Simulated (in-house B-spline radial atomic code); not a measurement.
**Tc¹⁶⁺: excited configurations**

How much energy does it take to promote electrons of Tc¹⁶⁺ to other shells? Each configuration is solved by itself and compared with the reference.

Method: Dirac-Hartree-Fock, average of configuration, Fermi nucleus, basis-set limit. Code: in-house B-spline radial atomic code version 1.

## 1. What is computed

```
element       : technetium (Z = 43)
charge        : +16
electrons     : 27
configuration : [Ar] 3d9
Hamiltonian   : Dirac-Coulomb
nucleus       : Fermi, rms radius 4.411 fm
```

Outer shells as boxes (Hund's rule):

[Ar] 3d9
```
[Ar] core
3d [↑↓][↑↓][↑↓][↑↓][↑ ]
```

The boxes draw the filling by Hund's rule, which heavy ions in jj coupling don't follow; these runs average over all states of the configuration.

The run's settings:

```ini
Z = 43
electrons = 27.0
configuration = [Ar] 3d9
hamiltonian = dirac
method = hf
spin_polarised = False
nucleus = fermi
rms_radius = 4.411169945885085
mass_number = 97
atomic_mass = 96.90636072
speed_of_light = 137.035999084
```

This reference run was done before. Its total energy is -4181.903488 hartree, and its levels are (the highest eight at most):

```csv
orbital,occupation,energy (eV),<r> (bohr)
2s1/2,2,-3506.31,0.1487
2p1/2,2,-3256.98,0.1270
2p3/2,4,-3137.66,0.1316
3s1/2,2,-952.50,0.4057
3p1/2,2,-854.96,0.3984
3p3/2,4,-833.35,0.4075
3d3/2,3.6,-667.34,0.3789
3d5/2,5.4,-663.16,0.3819
```

## 2. Configuration [Ne] 3s2 3p5 3d9 6f1

Changes to the settings of step 1:

```diff
@@ -2,3 +2,3 @@
 electrons = 27.0
-configuration = [Ar] 3d9
+configuration = [Ne] 3s2 3p5 3d9 6f1
 hamiltonian = dirac
```

From the run's result record (rounded, not every field):

```text
{
  "status": "converged",
  "iterations": 8,
  "energy [hartree]": {"total": -4155.29724937, "kinetic": 4320.29399142, "nuclear": -9594.47819888, "coulomb": 1227.9195141, "exact_exchange": -109.032556003},
  "breit [hartree]": {"gaunt": 2.847281, "retardation": -0.2797577, "frequency_dependence": -0.01861726},
  "qed [hartree]": {"self_energy": 1.960206, "uehling": -0.2281827, "wichmann_kroll": 0.00358976},
  "recoil [hartree]": 0.01671975,
  "total_with_corrections [hartree]": -4150.99601013,
  "orbitals [hartree, bohr; first row names the columns]": [
    ["name", "occ", "eps", "<r>"],
    ["1s1/2", 2.0, -795.70418, 0.034265],
    ["2s1/2", 2.0, -130.73926, 0.14859],
    ["2p1/2", 2.0, -121.60493, 0.12699],
    ["2p3/2", 4.0, -117.21124, 0.13159],
    ["3s1/2", 2.0, -36.292376, 0.40287],
    ["3p1/2", 1.6667, -32.876657, 0.3944],
    ["3p3/2", 3.3333, -32.069858, 0.40332],
    ["3d3/2", 3.6, -25.984526, 0.3732],
    ["3d5/2", 5.4, -25.827487, 0.37605],
    ["6f5/2", 0.42857, -4.1779866, 2.6845],
    ["6f7/2", 0.57143, -4.1765596, 2.6858]
  ],
  "sum_r [bohr^k]": {"-1": 223.1288, "1": 10.013, "2": 11.18325},
  "energy_minus_base [hartree]": 26.6062385,
  "energy_minus_base_with_corrections [hartree]": 26.5810505
}
```

It took 1.1 s on 1 thread, shared host.

energy_minus_base is the energy less that of the reference run.

## 3. [Ar] 3d8 4f1

Changes to the settings of step 2:

```diff
@@ -2,3 +2,3 @@
 electrons = 27.0
-configuration = [Ne] 3s2 3p5 3d9 6f1
+configuration = [Ar] 3d8 4f1
 hamiltonian = dirac
```

Result record:

```text
{
  "status": "converged",
  "iterations": 8,
  "energy [hartree]": {"total": -4167.05742803, "kinetic": 4332.9307329, "nuclear": -9633.57578997, "coulomb": 1243.53220324, "exact_exchange": -109.944574203},
  "breit [hartree]": {"gaunt": 2.868867, "retardation": -0.2831735, "frequency_dependence": -0.01904672},
  "qed [hartree]": {"self_energy": 1.961017, "uehling": -0.2281743, "wichmann_kroll": 0.003589726},
  "recoil [hartree]": 0.01677756,
  "total_with_corrections [hartree]": -4162.73757059,
  "orbitals [hartree, bohr; first row names the columns]": [
    ["name", "occ", "eps", "<r>"],
    ["1s1/2", 2.0, -794.88365, 0.03427],
    ["2s1/2", 2.0, -130.19865, 0.14862],
    ["2p1/2", 2.0, -121.04588, 0.12685],
    ["2p3/2", 4.0, -116.65744, 0.13144],
    ["3s1/2", 2.0, -35.842798, 0.40253],
    ["3p1/2", 2.0, -32.252343, 0.39459],
    ["3p3/2", 4.0, -31.441535, 0.40358],
    ["3d3/2", 3.2, -25.491449, 0.3729],
    ["3d5/2", 4.8, -25.333103, 0.37577],
    ["4f5/2", 0.42857, -9.4573301, 0.96684],
    ["4f7/2", 0.57143, -9.4545027, 0.96751]
  ],
  "sum_r [bohr^k]": {"-1": 224.0381, "1": 8.318013, "2": 4.044096},
  "energy_minus_base [hartree]": 14.8460598,
  "energy_minus_base_with_corrections [hartree]": 14.83949
}
```

It took 0.65 s on 1 thread, shared host.

## 4. Configuration [Ne] 3s2 3p5 3d9 7s1

Changes to the settings of step 3:

```diff
@@ -2,3 +2,3 @@
 electrons = 27.0
-configuration = [Ar] 3d8 4f1
+configuration = [Ne] 3s2 3p5 3d9 7s1
 hamiltonian = dirac
```

Result record:

```text
{
  "status": "converged",
  "iterations": 8,
  "energy [hartree]": {"total": -4154.93023867, "kinetic": 4320.010942, "nuclear": -9591.07894545, "coulomb": 1225.15323812, "exact_exchange": -109.015473346},
  "breit [hartree]": {"gaunt": 2.848012, "retardation": -0.2798008, "frequency_dependence": -0.01861288},
  "qed [hartree]": {"self_energy": 1.960851, "uehling": -0.2282512, "wichmann_kroll": 0.003590828},
  "recoil [hartree]": 0.01672422,
  "total_with_corrections [hartree]": -4150.62772529,
  "orbitals [hartree, bohr; first row names the columns]": [
    ["name", "occ", "eps", "<r>"],
    ["1s1/2", 2.0, -795.79541, 0.034265],
    ["2s1/2", 2.0, -130.84398, 0.14859],
    ["2p1/2", 2.0, -121.70608, 0.12699],
    ["2p3/2", 4.0, -117.31281, 0.1316],
    ["3s1/2", 2.0, -36.404984, 0.40278],
    ["3p1/2", 1.6667, -32.986585, 0.39434],
    ["3p3/2", 3.3333, -32.179588, 0.40326],
    ["3d3/2", 3.6, -26.092816, 0.37313],
    ["3d5/2", 5.4, -25.935774, 0.37597],
    ["7s1/2", 1.0, -3.8100679, 3.3548]
  ],
  "sum_r [bohr^k]": {"-1": 223.0498, "1": 10.68138, "2": 15.51168},
  "energy_minus_base [hartree]": 26.9732492,
  "energy_minus_base_with_corrections [hartree]": 26.9493353
}
```

It took 0.84 s on 1 thread, shared host.

Radial density 4πr²n(r) and radial functions P(r) = rR(r):

```csv
r (bohr),4πr²n,3p3/2,3d5/2,7s1/2
0.00324,6.967,0.0099,0.0001,0.0449
0.00499,13.61,0.0225,0.0002,0.0623
0.00768,24.51,0.0497,0.0008,0.0823
0.0118,39.00,0.1061,0.0029,0.1001
0.0182,51.88,0.2175,0.0095,0.1048
0.0280,53.93,0.4116,0.0301,0.0774
0.0431,46.61,0.6908,0.0894,-0.0001
0.0663,51.37,0.9467,0.2401,-0.1137
0.102,66.47,0.8721,0.5606,-0.1730
0.157,52.75,0.1030,1.0752,-0.0423
0.242,41.63,-1.1463,1.5705,0.2135
0.372,44.41,-1.7310,1.5771,0.1507
0.573,16.00,-1.0747,0.9459,-0.2935
0.883,1.018,-0.2515,0.2651,-0.0324
1.36,0.1303,-0.0148,0.0228,0.3528
2.09,0.2678,-0.0001,0.0003,-0.5174
3.22,0.3517,0.0000,0.0000,0.5930
4.96,0.09769,0.0000,0.0000,0.3126
7.63,2.632e-05,0.0000,0.0000,0.0051
11.7,3.505e-11,0.0000,0.0000,0.0000
```

On the record's full grid the radial density has clear maxima near r = 0.023, 0.10, 0.30, 2.1, 4.0 bohr.

## 5. [Ne] 3s2 3p5 3d9 7d1

Changes to the settings of step 4:

```diff
@@ -2,3 +2,3 @@
 electrons = 27.0
-configuration = [Ne] 3s2 3p5 3d9 7s1
+configuration = [Ne] 3s2 3p5 3d9 7d1
 hamiltonian = dirac
```

Result record:

```text
{
  "status": "converged",
  "iterations": 8,
  "energy [hartree]": {"total": -4154.44974639, "kinetic": 4319.45119157, "nuclear": -9589.56426204, "coulomb": 1224.67370164, "exact_exchange": -109.010377552},
  "breit [hartree]": {"gaunt": 2.847602, "retardation": -0.2798025, "frequency_dependence": -0.01861707},
  "qed [hartree]": {"self_energy": 1.960199, "uehling": -0.2281816, "wichmann_kroll": 0.003589741},
  "recoil [hartree]": 0.0167166,
  "total_with_corrections [hartree]": -4150.14823953,
  "orbitals [hartree, bohr; first row names the columns]": [
    ["name", "occ", "eps", "<r>"],
    ["1s1/2", 2.0, -795.81817, 0.034265],
    ["2s1/2", 2.0, -130.8587, 0.1486],
    ["2p1/2", 2.0, -121.72311, 0.12699],
    ["2p3/2", 4.0, -117.32974, 0.1316],
    ["3s1/2", 2.0, -36.421344, 0.40284],
    ["3p1/2", 1.6667, -33.005032, 0.39437],
    ["3p3/2", 3.3333, -32.198145, 0.40328],
    ["3d3/2", 3.6, -26.111951, 0.37314],
    ["3d5/2", 5.4, -25.954939, 0.37598],
    ["7d3/2", 0.4, -3.3329122, 3.6575],
    ["7d5/2", 0.6, -3.3273883, 3.6639]
  ],
  "sum_r [bohr^k]": {"-1": 223.0146, "1": 10.9883, "2": 18.026},
  "energy_minus_base [hartree]": 27.4537415,
  "energy_minus_base_with_corrections [hartree]": 27.4288211
}
```

It took 0.88 s on 1 thread, shared host.

## 6. Run with [Ar] 3d8 5s1

Changes to the settings of step 5:

```diff
@@ -2,3 +2,3 @@
 electrons = 27.0
-configuration = [Ne] 3s2 3p5 3d9 7d1
+configuration = [Ar] 3d8 5s1
 hamiltonian = dirac
```

Result record:

```text
{
  "status": "converged",
  "iterations": 8,
  "energy [hartree]": {"total": -4166.00932882, "kinetic": 4332.15757703, "nuclear": -9622.87174531, "coulomb": 1234.60372278, "exact_exchange": -109.898883315},
  "breit [hartree]": {"gaunt": 2.871374, "retardation": -0.2833437, "frequency_dependence": -0.01903218},
  "qed [hartree]": {"self_energy": 1.963123, "uehling": -0.2283981, "wichmann_kroll": 0.003593219},
  "recoil [hartree]": 0.01679675,
  "total_with_corrections [hartree]": -4161.68521606,
  "orbitals [hartree, bohr; first row names the columns]": [
    ["name", "occ", "eps", "<r>"],
    ["1s1/2", 2.0, -795.17236, 0.03427],
    ["2s1/2", 2.0, -130.53181, 0.14863],
    ["2p1/2", 2.0, -121.36707, 0.12687],
    ["2p3/2", 4.0, -116.98003, 0.13146],
    ["3s1/2", 2.0, -36.213143, 0.40225],
    ["3p1/2", 2.0, -32.611772, 0.3944],
    ["3p3/2", 4.0, -31.800539, 0.40336],
    ["3d3/2", 3.2, -25.842959, 0.37256],
    ["3d5/2", 4.8, -25.684637, 0.37542],
    ["5s1/2", 1.0, -8.4061951, 1.5298]
  ],
  "sum_r [bohr^k]": {"-1": 223.7892, "1": 8.876135, "2": 5.596055},
  "energy_minus_base [hartree]": 15.894159,
  "energy_minus_base_with_corrections [hartree]": 15.8918446
}
```

Run time: 0.64 s. Hardware: 1 thread, shared host.

## 7. The excitation energies

| net move | configuration | energy above the reference (eV) | with Breit, QED, recoil (eV) | largest <r> (bohr) |
| --- | --- | --- | --- | --- |
| 3d → 4f | [Ar] 3d8 4f1 | 403.98 | 403.80 | 0.968 |
| 3d → 5s | [Ar] 3d8 5s1 | 432.50 | 432.44 | 1.53 |
| 3p → 6f | [Ne] 3s2 3p5 3d9 6f1 | 723.99 | 723.31 | 2.69 |
| 3p → 7s | [Ne] 3s2 3p5 3d9 7s1 | 733.98 | 733.33 | 3.35 |
| 3p → 7d | [Ne] 3s2 3p5 3d9 7d1 | 747.05 | 746.38 | 3.66 |

Quantum defects of the promoted electron, δ = n − ζ/√(−2ε) with ζ = 17 and ε its orbital energy in hartree:

| promotion | δ |
| --- | --- |
| 3d → 4f | 0.091 |
| 3d → 5s | 0.854 |
| 3p → 6f | 0.118 |
| 3p → 7s | 0.842 |
| 3p → 7d | 0.412 |

The energies run from 403.98 eV (3d → 4f) to 747.05 eV (3p → 7d). 3 of them lie more than 2 % above the ionisation threshold that Koopmans' theorem gives (663.16 eV), where such states can decay by emitting an electron. Two partly filled shells share a symmetry and can mix in the average, which may lower the energy, for: 3p → 7d. These are averages over configurations, without correlation, not spectroscopic levels.
